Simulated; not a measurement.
# NaAs (triplet): PBE, BLYP, r2SCAN, B97M-V, PBE0, B3LYP over vertical spin and charge gaps, def2-QZVPP

How well do these functionals follow the top wave-function level for NaAs (triplet) over vertical spin and charge gaps?

Program: an electronic-structure code, Gaussian basis. Level of theory: def2-QZVPP, all electrons in the functionals. These are calculated values, not measurements.

To be run: PBE, BLYP, r2SCAN, B97M-V, PBE0, B3LYP, at charge 0, triplet; charge 0, singlet; charge 0, quintet; charge 1, doublet; charge 1, quartet.

10 further runs of the same task are left out: 10 set aside as unsound or not needed.

## 1. What is computed

The geometry is a PBE0/def2-TZVP stationary point (not a proven minimum). No spin-orbit coupling is included. The filled d shell of As may be among the frozen orbitals whatever the setting's name suggests; the logs give the count.

2 atoms, charge 0, spin multiplicity 3.

Atoms are counted from 1 here; the program's logs count them from 0.

Bond lengths: As1–Na2 2.734 Å.

No dispersion term is added; B97M-V holds VV10 nonlocal correlation. B3LYP takes the VWN-RPA correlation.

The geometry shown and the zero of energy belong to the point charge 0, triplet. The yardstick, RCCSD(T), and other wave-function levels (R restricted, U unrestricted, valence and pair active spaces) come from earlier runs.

## 2. PBE, charge 0, triplet

in.yaml

```yaml
crystal:
  periodic: [false, false, false]
  atoms:
    - {symbol: As, position_ang: [0.000000, 0.000000, 0.000000]}
    - {symbol: Na, position_ang: [0.000000, 0.000000, 2.734300]}
basis:
  gaussian: {orbitals: "def2-QZVPP.json"}
magnetization: {spin_polarized: true, initial_magnetization: 2}
hamiltonian: {xc: {name: PBE}}
output: {orbitals: {seedname: orbitals}}
```

Run with:

```console
dft run in.yaml --threads 1 --pin off --events-out ev --progress --plain --max-ram 2393MiB
```

Log (excerpt; [...] marks lines left out):

```text
Functional definition: PBE
  name "PBE"
  cite "Perdew, Burke & Ernzerhof, Phys. Rev. Lett. 77, 3865 (1996) doi:10.1103/PhysRevLett.77.3865"
  parent pbe
[...]
830 factors; their error is unknown
[...]
mean field -65245.85578875 eV, -2397.7409750071 hartree, gradient 2.2e-5 eV, S^2 2.022266; 8 other end points of the search recorded, 0 dependent functions left out
reference -65245.85583899 eV, -2397.7409768533 hartree; 23, 21 occupied and 124, 126 virtual orbitals, 830 factors
Total energy: -65245.85583899 eV, -2397.7409768533 hartree
```

Run time: 14 s. Hardware: 1 thread of Arm Neoverse V1, shared host; peak memory 0.28 GiB.

From the report: ⟨S²⟩ of the determinant 2.022 (pure triplet: 2.00).

## 3. PBE, charge 0, singlet

in.yaml, as its differences from that of step 2:

```diff
@@ -7,3 +7,3 @@
   gaussian: {orbitals: "def2-QZVPP.json"}
-magnetization: {spin_polarized: true, initial_magnetization: 2}
+magnetization: {spin_polarized: true, initial_magnetization: 0}
 hamiltonian: {xc: {name: PBE}}
```

Same command.

Log (excerpt; [...] marks lines left out):

```text
Functional definition: PBE
  name "PBE"
  cite "Perdew, Burke & Ernzerhof, Phys. Rev. Lett. 77, 3865 (1996) doi:10.1103/PhysRevLett.77.3865"
  parent pbe
[...]
830 factors; their error is unknown
[...]
mean field -65245.54901754 eV, -2397.7297013729 hartree, gradient 1.7e-5 eV, S^2 1.006501; 14 other end points of the search recorded, 0 dependent functions left out
reference -65245.54906836 eV, -2397.7297032406 hartree; 22, 22 occupied and 125, 125 virtual orbitals, 830 factors
Total energy: -65245.54906836 eV, -2397.7297032406 hartree
```

Run time: 44 s. Hardware: 1 thread of Arm Neoverse V1, shared host; peak memory 0.32 GiB.

From the report: ⟨S²⟩ of the determinant 1.007 (pure singlet: 0.00). The determinant is far from a pure spin state, so its energy mixes those of several spin states (harmless only where they are near-degenerate, as at dissociation).

From charge 0, triplet: +0.307 eV.

## 4. PBE, charge 0, quintet

in.yaml, as its differences from that of step 3:

```diff
@@ -7,3 +7,3 @@
   gaussian: {orbitals: "def2-QZVPP.json"}
-magnetization: {spin_polarized: true, initial_magnetization: 0}
+magnetization: {spin_polarized: true, initial_magnetization: 4}
 hamiltonian: {xc: {name: PBE}}
```

Same command.

Log (excerpt; [...] marks lines left out):

```text
Functional definition: PBE
  name "PBE"
  cite "Perdew, Burke & Ernzerhof, Phys. Rev. Lett. 77, 3865 (1996) doi:10.1103/PhysRevLett.77.3865"
  parent pbe
[...]
830 factors; their error is unknown
[...]
mean field -65243.95057232 eV, -2397.6709595947 hartree, gradient 2.1e-5 eV, S^2 6.000638; 0 other end points of the search recorded, 0 dependent functions left out
reference -65243.95062393 eV, -2397.6709614913 hartree; 24, 20 occupied and 123, 127 virtual orbitals, 830 factors
Total energy: -65243.95062393 eV, -2397.6709614913 hartree
```

Run time: 5.5 s. Hardware: 1 thread of Arm Neoverse V1, shared host.

From the report: ⟨S²⟩ of the determinant 6.001 (pure quintet: 6.00).

From charge 0, triplet: +1.905 eV.

## 5. PBE, charge 1, doublet

in.yaml, as its differences from that of step 4:

```diff
@@ -7,3 +7,4 @@
   gaussian: {orbitals: "def2-QZVPP.json"}
-magnetization: {spin_polarized: true, initial_magnetization: 4}
+total_charge: 1
+magnetization: {spin_polarized: true, initial_magnetization: 1}
 hamiltonian: {xc: {name: PBE}}
```

The command is unchanged.

Log (excerpt; [...] marks lines left out):

```text
Functional definition: PBE
  name "PBE"
  cite "Perdew, Burke & Ernzerhof, Phys. Rev. Lett. 77, 3865 (1996) doi:10.1103/PhysRevLett.77.3865"
  parent pbe
[...]
830 factors; their error is unknown
[...]
mean field -65238.77249527 eV, -2397.4806687728 hartree, gradient 3.4e-6 eV, S^2 1.669394; 17 other end points of the search recorded, 0 dependent functions left out
reference -65238.77253360 eV, -2397.4806701817 hartree; 22, 21 occupied and 125, 126 virtual orbitals, 830 factors
Total energy: -65238.77253360 eV, -2397.4806701817 hartree
```

Wall time 57 s (1 thread of Arm Neoverse V1, shared host); peak memory 0.32 GiB.

From the report: ⟨S²⟩ of the determinant 1.669 (pure doublet: 0.75). The determinant is far from a pure spin state, so its energy mixes those of several spin states (harmless only where they are near-degenerate, as at dissociation).

From charge 0, triplet: +7.083 eV.

## 6. PBE, charge 1, quartet

in.yaml, as its differences from that of step 5:

```diff
@@ -8,3 +8,3 @@
 total_charge: 1
-magnetization: {spin_polarized: true, initial_magnetization: 1}
+magnetization: {spin_polarized: true, initial_magnetization: 3}
 hamiltonian: {xc: {name: PBE}}
```

The command is unchanged.

Log (excerpt; [...] marks lines left out):

```text
Functional definition: PBE
  name "PBE"
  cite "Perdew, Burke & Ernzerhof, Phys. Rev. Lett. 77, 3865 (1996) doi:10.1103/PhysRevLett.77.3865"
  parent pbe
[...]
830 factors; their error is unknown
[...]
mean field -65239.32808699 eV, -2397.5010863921 hartree, gradient 1.3e-5 eV, S^2 3.750642; 0 other end points of the search recorded, 0 dependent functions left out
reference -65239.32812991 eV, -2397.5010879692 hartree; 23, 20 occupied and 124, 127 virtual orbitals, 830 factors
Total energy: -65239.32812991 eV, -2397.5010879692 hartree
```

Run time: 4.8 s. Hardware: 1 thread of Arm Neoverse V1, shared host.

From the report: ⟨S²⟩ of the determinant 3.751 (pure quartet: 3.75).

From charge 0, triplet: +6.528 eV.

## 7. BLYP, charge 0, triplet

in.yaml

```yaml
crystal:
  periodic: [false, false, false]
  atoms:
    - {symbol: As, position_ang: [0.000000, 0.000000, 0.000000]}
    - {symbol: Na, position_ang: [0.000000, 0.000000, 2.734300]}
basis:
  gaussian: {orbitals: "def2-QZVPP.json"}
magnetization: {spin_polarized: true, initial_magnetization: 2}
hamiltonian: {xc: {name: BLYP}}
```

The command is unchanged.

Log (excerpt; [...] marks lines left out):

```text
Functional definition: BLYP
  name "BLYP"
  cite "Becke, Phys. Rev. A 38, 3098 (1988) doi:10.1103/PhysRevA.38.3098"
  cite "Lee, Yang & Parr, Phys. Rev. B 37, 785 (1988) doi:10.1103/PhysRevB.37.785"
[...]
830 factors; their error is unknown
[...]
mean field -65259.64758063 eV, -2398.2478140102 hartree, gradient 2.1e-5 eV, S^2 2.016372; 5 other end points of the search recorded, 0 dependent functions left out
reference -65259.64785284 eV, -2398.2478240139 hartree; 23, 21 occupied and 124, 126 virtual orbitals, 830 factors
Total energy: -65259.64785284 eV, -2398.2478240139 hartree
```

It took 17 s on 1 thread of Arm Neoverse V1, shared host; peak memory 0.31 GiB.

From the report: ⟨S²⟩ of the determinant 2.016 (pure triplet: 2.00).

## 8. BLYP, charge 0, singlet

in.yaml, as its differences from that of step 7:

```diff
@@ -7,3 +7,3 @@
   gaussian: {orbitals: "def2-QZVPP.json"}
-magnetization: {spin_polarized: true, initial_magnetization: 2}
+magnetization: {spin_polarized: true, initial_magnetization: 0}
 hamiltonian: {xc: {name: BLYP}}
```

Launched as before.

Log (excerpt; [...] marks lines left out):

```text
Functional definition: BLYP
  name "BLYP"
  cite "Becke, Phys. Rev. A 38, 3098 (1988) doi:10.1103/PhysRevA.38.3098"
  cite "Lee, Yang & Parr, Phys. Rev. B 37, 785 (1988) doi:10.1103/PhysRevB.37.785"
[...]
830 factors; their error is unknown
[...]
mean field -65259.41642164 eV, -2398.2393190742 hartree, gradient 6.0e-6 eV, S^2 1.004384; 12 other end points of the search recorded, 0 dependent functions left out
reference -65259.41669517 eV, -2398.2393291260 hartree; 22, 22 occupied and 125, 125 virtual orbitals, 830 factors
Total energy: -65259.41669517 eV, -2398.2393291260 hartree
```

It took 60 s on 1 thread of Arm Neoverse V1, shared host; peak memory 0.32 GiB.

From the report: ⟨S²⟩ of the determinant 1.004 (pure singlet: 0.00). The determinant is far from a pure spin state, so its energy mixes those of several spin states (harmless only where they are near-degenerate, as at dissociation).

From charge 0, triplet: +0.231 eV.

## 9. BLYP, charge 0, quintet

in.yaml, as its differences from that of step 8:

```diff
@@ -7,3 +7,3 @@
   gaussian: {orbitals: "def2-QZVPP.json"}
-magnetization: {spin_polarized: true, initial_magnetization: 0}
+magnetization: {spin_polarized: true, initial_magnetization: 4}
 hamiltonian: {xc: {name: BLYP}}
```

The command is unchanged.

Log (excerpt; [...] marks lines left out):

```text
Functional definition: BLYP
  name "BLYP"
  cite "Becke, Phys. Rev. A 38, 3098 (1988) doi:10.1103/PhysRevA.38.3098"
  cite "Lee, Yang & Parr, Phys. Rev. B 37, 785 (1988) doi:10.1103/PhysRevB.37.785"
[...]
830 factors; their error is unknown
[...]
mean field -65257.60538507 eV, -2398.1727647077 hartree, gradient 2.8e-5 eV, S^2 6.000473; 0 other end points of the search recorded, 0 dependent functions left out
reference -65257.60565257 eV, -2398.1727745380 hartree; 24, 20 occupied and 123, 127 virtual orbitals, 830 factors
Total energy: -65257.60565257 eV, -2398.1727745380 hartree
```

Wall time 6.5 s (1 thread of Arm Neoverse V1, shared host).

From the report: ⟨S²⟩ of the determinant 6.000 (pure quintet: 6.00).

From charge 0, triplet: +2.042 eV.

## 10. BLYP, charge 1, doublet

in.yaml, as its differences from that of step 9:

```diff
@@ -7,3 +7,4 @@
   gaussian: {orbitals: "def2-QZVPP.json"}
-magnetization: {spin_polarized: true, initial_magnetization: 4}
+total_charge: 1
+magnetization: {spin_polarized: true, initial_magnetization: 1}
 hamiltonian: {xc: {name: BLYP}}
```

Launched as before.

Log (excerpt; [...] marks lines left out):

```text
Functional definition: BLYP
  name "BLYP"
  cite "Becke, Phys. Rev. A 38, 3098 (1988) doi:10.1103/PhysRevA.38.3098"
  cite "Lee, Yang & Parr, Phys. Rev. B 37, 785 (1988) doi:10.1103/PhysRevB.37.785"
[...]
830 factors; their error is unknown
[...]
mean field -65252.68698993 eV, -2397.9920170201 hartree, gradient 3.2e-6 eV, S^2 1.650499; 17 other end points of the search recorded, 0 dependent functions left out
reference -65252.68726138 eV, -2397.9920269958 hartree; 22, 21 occupied and 125, 126 virtual orbitals, 830 factors
Total energy: -65252.68726138 eV, -2397.9920269958 hartree
```

It took 66 s on 1 thread of Arm Neoverse V1, shared host; peak memory 0.32 GiB.

From the report: ⟨S²⟩ of the determinant 1.650 (pure doublet: 0.75). The determinant is far from a pure spin state, so its energy mixes those of several spin states (harmless only where they are near-degenerate, as at dissociation).

From charge 0, triplet: +6.961 eV.

## 11. BLYP, charge 1, quartet

in.yaml, as its differences from that of step 10:

```diff
@@ -8,3 +8,3 @@
 total_charge: 1
-magnetization: {spin_polarized: true, initial_magnetization: 1}
+magnetization: {spin_polarized: true, initial_magnetization: 3}
 hamiltonian: {xc: {name: BLYP}}
```

Same command.

Log (excerpt; [...] marks lines left out):

```text
Functional definition: BLYP
  name "BLYP"
  cite "Becke, Phys. Rev. A 38, 3098 (1988) doi:10.1103/PhysRevA.38.3098"
  cite "Lee, Yang & Parr, Phys. Rev. B 37, 785 (1988) doi:10.1103/PhysRevB.37.785"
[...]
830 factors; their error is unknown
[...]
mean field -65253.06540995 eV, -2398.0059236993 hartree, gradient 1.8e-5 eV, S^2 3.750497; 0 other end points of the search recorded, 0 dependent functions left out
reference -65253.06568085 eV, -2398.0059336546 hartree; 23, 20 occupied and 124, 127 virtual orbitals, 830 factors
Total energy: -65253.06568085 eV, -2398.0059336546 hartree
```

Wall time 6 s (1 thread of Arm Neoverse V1, shared host).

From the report: ⟨S²⟩ of the determinant 3.750 (pure quartet: 3.75).

From charge 0, triplet: +6.582 eV.

## 12. r2SCAN, charge 0, triplet

in.yaml

```yaml
crystal:
  periodic: [false, false, false]
  atoms:
    - {symbol: As, position_ang: [0.000000, 0.000000, 0.000000]}
    - {symbol: Na, position_ang: [0.000000, 0.000000, 2.734300]}
basis:
  gaussian: {orbitals: "def2-QZVPP.json"}
magnetization: {spin_polarized: true, initial_magnetization: 2}
hamiltonian: {xc: {name: r2SCAN}}
```

Launched as before.

Log (excerpt; [...] marks lines left out):

```text
Functional definition: r2SCAN
  name "r2SCAN"
  cite "Furness, Kaplan, Ning, Perdew & Sun, J. Phys. Chem. Lett. 11, 8208 (2020) doi:10.1021/acs.jpclett.0c02405"
  cite "Furness, Kaplan, Ning, Perdew & Sun, J. Phys. Chem. Lett. 11, 9248 (2020) doi:10.1021/acs.jpclett.0c03077"
  parent r2scan
[...]
830 factors; their error is unknown
[...]
mean field -65256.98101063 eV, -2398.1498193704 hartree, gradient 1.7e-5 eV, S^2 2.029610; 7 other end points of the search recorded, 0 dependent functions left out
reference -65256.98104333 eV, -2398.1498205721 hartree; 23, 21 occupied and 124, 126 virtual orbitals, 830 factors
Total energy: -65256.98104333 eV, -2398.1498205721 hartree
```

Wall time 32 s (1 thread of Arm Neoverse V1, shared host); peak memory 0.32 GiB.

From the report: ⟨S²⟩ of the determinant 2.030 (pure triplet: 2.00).

## 13. r2SCAN, charge 0, singlet

in.yaml, as its differences from that of step 12:

```diff
@@ -7,3 +7,3 @@
   gaussian: {orbitals: "def2-QZVPP.json"}
-magnetization: {spin_polarized: true, initial_magnetization: 2}
+magnetization: {spin_polarized: true, initial_magnetization: 0}
 hamiltonian: {xc: {name: r2SCAN}}
```

Launched as before.

Log (excerpt; [...] marks lines left out):

```text
Functional definition: r2SCAN
  name "r2SCAN"
  cite "Furness, Kaplan, Ning, Perdew & Sun, J. Phys. Chem. Lett. 11, 8208 (2020) doi:10.1021/acs.jpclett.0c02405"
  cite "Furness, Kaplan, Ning, Perdew & Sun, J. Phys. Chem. Lett. 11, 9248 (2020) doi:10.1021/acs.jpclett.0c03077"
  parent r2scan
[...]
830 factors; their error is unknown
[...]
mean field -65256.70215722 eV, -2398.1395716964 hartree, gradient 5.6e-6 eV, S^2 1.013821; 11 other end points of the search recorded, 0 dependent functions left out
reference -65256.70218948 eV, -2398.1395728819 hartree; 22, 22 occupied and 125, 125 virtual orbitals, 830 factors
Total energy: -65256.70218948 eV, -2398.1395728819 hartree
```

It took 1.7 min on 1 thread of Arm Neoverse V1, shared host; peak memory 0.37 GiB.

From the report: ⟨S²⟩ of the determinant 1.014 (pure singlet: 0.00). The determinant is far from a pure spin state, so its energy mixes those of several spin states (harmless only where they are near-degenerate, as at dissociation).

From charge 0, triplet: +0.279 eV.

## 14. r2SCAN, charge 0, quintet

in.yaml, as its differences from that of step 13:

```diff
@@ -7,3 +7,3 @@
   gaussian: {orbitals: "def2-QZVPP.json"}
-magnetization: {spin_polarized: true, initial_magnetization: 0}
+magnetization: {spin_polarized: true, initial_magnetization: 4}
 hamiltonian: {xc: {name: r2SCAN}}
```

The command is unchanged.

Log (excerpt; [...] marks lines left out):

```text
Functional definition: r2SCAN
  name "r2SCAN"
  cite "Furness, Kaplan, Ning, Perdew & Sun, J. Phys. Chem. Lett. 11, 8208 (2020) doi:10.1021/acs.jpclett.0c02405"
  cite "Furness, Kaplan, Ning, Perdew & Sun, J. Phys. Chem. Lett. 11, 9248 (2020) doi:10.1021/acs.jpclett.0c03077"
  parent r2scan
[...]
830 factors; their error is unknown
[...]
mean field -65255.10891158 eV, -2398.0810209993 hartree, gradient 1.3e-5 eV, S^2 6.000820; 0 other end points of the search recorded, 0 dependent functions left out
reference -65255.10895160 eV, -2398.0810224699 hartree; 24, 20 occupied and 123, 127 virtual orbitals, 830 factors
Total energy: -65255.10895160 eV, -2398.0810224699 hartree
```

Wall time 13 s (1 thread of Arm Neoverse V1, shared host).

From the report: ⟨S²⟩ of the determinant 6.001 (pure quintet: 6.00).

From charge 0, triplet: +1.872 eV.

## 15. r2SCAN, charge 1, doublet

in.yaml, as its differences from that of step 14:

```diff
@@ -7,3 +7,4 @@
   gaussian: {orbitals: "def2-QZVPP.json"}
-magnetization: {spin_polarized: true, initial_magnetization: 4}
+total_charge: 1
+magnetization: {spin_polarized: true, initial_magnetization: 1}
 hamiltonian: {xc: {name: r2SCAN}}
```

Same command.

Log (excerpt; [...] marks lines left out):

```text
Functional definition: r2SCAN
  name "r2SCAN"
  cite "Furness, Kaplan, Ning, Perdew & Sun, J. Phys. Chem. Lett. 11, 8208 (2020) doi:10.1021/acs.jpclett.0c02405"
  cite "Furness, Kaplan, Ning, Perdew & Sun, J. Phys. Chem. Lett. 11, 9248 (2020) doi:10.1021/acs.jpclett.0c03077"
  parent r2scan
[...]
830 factors; their error is unknown
[...]
mean field -65250.10458066 eV, -2397.8971152300 hartree, gradient 2.7e-6 eV, S^2 1.718582; 13 other end points of the search recorded, 0 dependent functions left out
reference -65250.10459536 eV, -2397.8971157699 hartree; 22, 21 occupied and 125, 126 virtual orbitals, 830 factors
Total energy: -65250.10459536 eV, -2397.8971157699 hartree
```

It took 1.9 min on 1 thread of Arm Neoverse V1, shared host; peak memory 0.37 GiB.

From the report: ⟨S²⟩ of the determinant 1.719 (pure doublet: 0.75). The determinant is far from a pure spin state, so its energy mixes those of several spin states (harmless only where they are near-degenerate, as at dissociation).

From charge 0, triplet: +6.876 eV.

## 16. r2SCAN, charge 1, quartet

in.yaml, as its differences from that of step 15:

```diff
@@ -8,3 +8,3 @@
 total_charge: 1
-magnetization: {spin_polarized: true, initial_magnetization: 1}
+magnetization: {spin_polarized: true, initial_magnetization: 3}
 hamiltonian: {xc: {name: r2SCAN}}
```

The command is unchanged.

Log (excerpt; [...] marks lines left out):

```text
Functional definition: r2SCAN
  name "r2SCAN"
  cite "Furness, Kaplan, Ning, Perdew & Sun, J. Phys. Chem. Lett. 11, 8208 (2020) doi:10.1021/acs.jpclett.0c02405"
  cite "Furness, Kaplan, Ning, Perdew & Sun, J. Phys. Chem. Lett. 11, 9248 (2020) doi:10.1021/acs.jpclett.0c03077"
  parent r2scan
[...]
830 factors; their error is unknown
[...]
mean field -65250.64216670 eV, -2397.9168711526 hartree, gradient 1.6e-5 eV, S^2 3.750838; 0 other end points of the search recorded, 0 dependent functions left out
reference -65250.64218160 eV, -2397.9168717000 hartree; 23, 20 occupied and 124, 127 virtual orbitals, 830 factors
Total energy: -65250.64218160 eV, -2397.9168717000 hartree
```

It took 10 s on 1 thread of Arm Neoverse V1, shared host.

From the report: ⟨S²⟩ of the determinant 3.751 (pure quartet: 3.75).

From charge 0, triplet: +6.339 eV.

## 17. B97M-V, charge 0, triplet

in.yaml

```yaml
crystal:
  periodic: [false, false, false]
  atoms:
    - {symbol: As, position_ang: [0.000000, 0.000000, 0.000000]}
    - {symbol: Na, position_ang: [0.000000, 0.000000, 2.734300]}
basis:
  gaussian: {orbitals: "def2-QZVPP.json"}
magnetization: {spin_polarized: true, initial_magnetization: 2}
hamiltonian: {xc: {name: B97M-V}}
```

The command is unchanged.

Log (excerpt; [...] marks lines left out):

```text
Functional definition: B97M-V
  name "B97M-V"
  cite "Mardirossian & Head-Gordon, J. Chem. Phys. 142, 074111 (2015) doi:10.1063/1.4907719"
  cite "Becke, J. Chem. Phys. 107, 8554 (1997) doi:10.1063/1.475007"
  cite "Vydrov & Van Voorhis, J. Chem. Phys. 133, 244103 (2010) doi:10.1063/1.3521275"
  # Of w^i u^j: cxij and so on, Table III.
[...]
  gx(w, u) = cx00 + cx01*u + cx02*u^2 + (cx10 + cx11*u)*w
[...]
  gos(w, u) = cos00 + cos01*u + cos03*u^3 + cos10*w + cos32*w^3*u^2
[...]
      + integral(e_c_pw_mod_opposite_spin*gos(b97_w_opposite, b97_u_opposite)) + vv10(b, c)
830 factors; their error is unknown
[...]
mean field -65245.56954343 eV, -2397.7304556857 hartree, gradient 2.3e-5 eV, S^2 2.039228; 5 other end points of the search recorded, 0 dependent functions left out
reference -65245.56961679 eV, -2397.7304583816 hartree; 23, 21 occupied and 124, 126 virtual orbitals, 830 factors
Total energy: -65245.56961679 eV, -2397.7304583816 hartree
```

Run time: 53 s. Hardware: 1 thread of Arm Neoverse V1, shared host; peak memory 0.42 GiB.

From the report: ⟨S²⟩ of the determinant 2.039 (pure triplet: 2.00).

(Continued in part 2 of 2.)
